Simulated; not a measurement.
# LaGe3Ir: elastic constants

Aim: for LaGe3Ir, relax the cell, relax to small forces and stress and compute the elastic constants.

Method: DFT PBEsol, scalar-relativistic, plane waves, PAW.

## (1) The system as given

It takes space group I4mm (No. 107, tetragonal). Conventional cell: a = 4.447 Å, b = 4.447 Å, c = 10.104 Å, α = 90.00°, β = 90.00°, γ = 90.00°. Around La (site symmetry 4mm) lie 12 Ge at 3.24 to 3.47 Å and 5 Ir at 3.43 to 3.54 Å. Ge (site symmetry 2mm) is surrounded by 2 Ir at 2.46 Å and 2 Ge at 2.74 Å. Around Ge (site symmetry 4mm) lie 1 Ir at 2.41 Å and 4 Ge at 2.74 Å. Ir (site symmetry 4mm) has 5 Ge at 2.41 to 2.46 Å as nearest neighbours.

Coordinates:

```cif
data_structure
_symmetry_space_group_name_H-M 'P 1'
_symmetry_Int_Tables_number 1
_cell_length_a 5.9506
_cell_length_b 5.9506
_cell_length_c 5.9506
_cell_angle_alpha 136.114
_cell_angle_beta 136.114
_cell_angle_gamma 63.804
_cell_volume 99.91
loop_
_atom_site_label
_atom_site_type_symbol
_atom_site_fract_x
_atom_site_fract_y
_atom_site_fract_z
_atom_site_occupancy
La1 La 0.57853 0.57853 0.00000 1
Ge1 Ge 0.34263 0.84263 0.50000 1
Ge2 Ge 0.84263 0.34263 0.50000 1
Ge3 Ge 0.00049 0.00049 0.00000 1
Ir1 Ir 0.23877 0.23877 0.00000 1
```

The structure comes from the Materials Project (structure only).

(A quick probe on a coarse mesh, which set the mesh and smearing, is not shown.)

## (3) The relaxation

input.yaml reads:

```yaml
crystal:
  lattice:
    - [-2.2236166581, 2.2236166581, 5.0517630417]
    - [2.2236166581, -2.2236166581, 5.0517630417]
    - [2.2236166581, 2.2236166581, -5.0517630417]
  atoms:
    - { symbol: La, position: [0.57852601, 0.57852601, 0.0] }
    - { symbol: Ge, position: [0.34262793, 0.84262793, 0.5] }
    - { symbol: Ge, position: [0.84262793, 0.34262793, 0.5] }
    - { symbol: Ge, position: [0.00048547, 0.00048547, 0.0] }
    - { symbol: Ir, position: [0.23877015, 0.23877015, 0.0] }
basis:
  ecutwfc: 420
kpoints:
  mp_grid: { grid: [12, 12, 12] }
hamiltonian:
  xc: pbesol
scf:
  occupations: { method: gaussian, width: 0.1 }
output:
  forces: true
  stress: true
  eigenvalues: true
relax:
  adjacent_minimum: "off"
  f_tol: 0.005
  max_steps: 80
  cell: { stress_tol: 0.05 }
```

Command:

```
$ dft run input.yaml --threads 2 --pin off --max-ram 5120MiB --backend cpu --events-out ev --progress --plain --runs-dir out
```

The session goes on with these runs: tight relaxation for the response runs, with the smearing for a metal; elastic constants, atoms relaxed.

Q: Predict the outcome of this session. Wanted: relaxed cell; volume; C11, C12, C44; C33, C13, C66; B, G, E; Poisson ratio; Debye temperature.

The runs gave:

| quantity | value |
| --- | --- |
| relaxed cell (conventional) | a = 4.417 Å, b = 4.417 Å, c = 10.029 Å, α = 90.00°, β = 90.00°, γ = 90.00° |
| space group (0.01 Å) | I4mm (No. 107) |
| volume | 19.57 Å³/atom |
| C11, C12, C44 (relaxed-ion) | 197, 65, 49 GPa |
| C33, C13, C66 (relaxed-ion) | 182, 80, 54 GPa |
| B, G, E (Hill) (relaxed-ion) | 114, 53, 138 GPa |
| Poisson ratio (relaxed-ion) | 0.30 |
| Debye temperature | 295 K |

**Reading.** The cell shrank by 2.1 % in volume on relaxing. It is stable against strain: the least eigenvalue of C is 49 GPa. B/G = 2.15 lies over 1.75, which by Pugh's rule of thumb suggests ductile behaviour; Young's modulus ranges from about 130 to 156 GPa with direction. Measured Debye temperature of LaGe3Ir: 250 K (powder; “Understanding the magnetism in noncentrosymmetric CeIrGe3: Muon spin relaxation and neutron scattering studies”, 2018, arxiv:1802.00388). This calculation gives 295 K (+17.8 %). 2 values of this kind are on record (250 to 303 K); this one was drawn at random, those with a stated uncertainty first. The runs treat Ir, La without spin-orbit coupling.

**Sources of the measured values.**

From “Understanding the magnetism in noncentrosymmetric CeIrGe3: Muon spin relaxation and neutron scattering studies”, 2018, arxiv:1802.00388, for a powder of LaGe3Ir: debye temperature 250 ± 2 K.

Wall times with 5 atoms in the input: PBEsol single point, 6 s; PBEsol cell relaxation (2 runs), 2.8 to 2.9 min each; PBEsol elastic-constant run, 43 min. They ran on 2 threads of Arm Neoverse V2. This isn't a like-for-like benchmark. The hosts were shared, so the times are rough. The program was a development build.
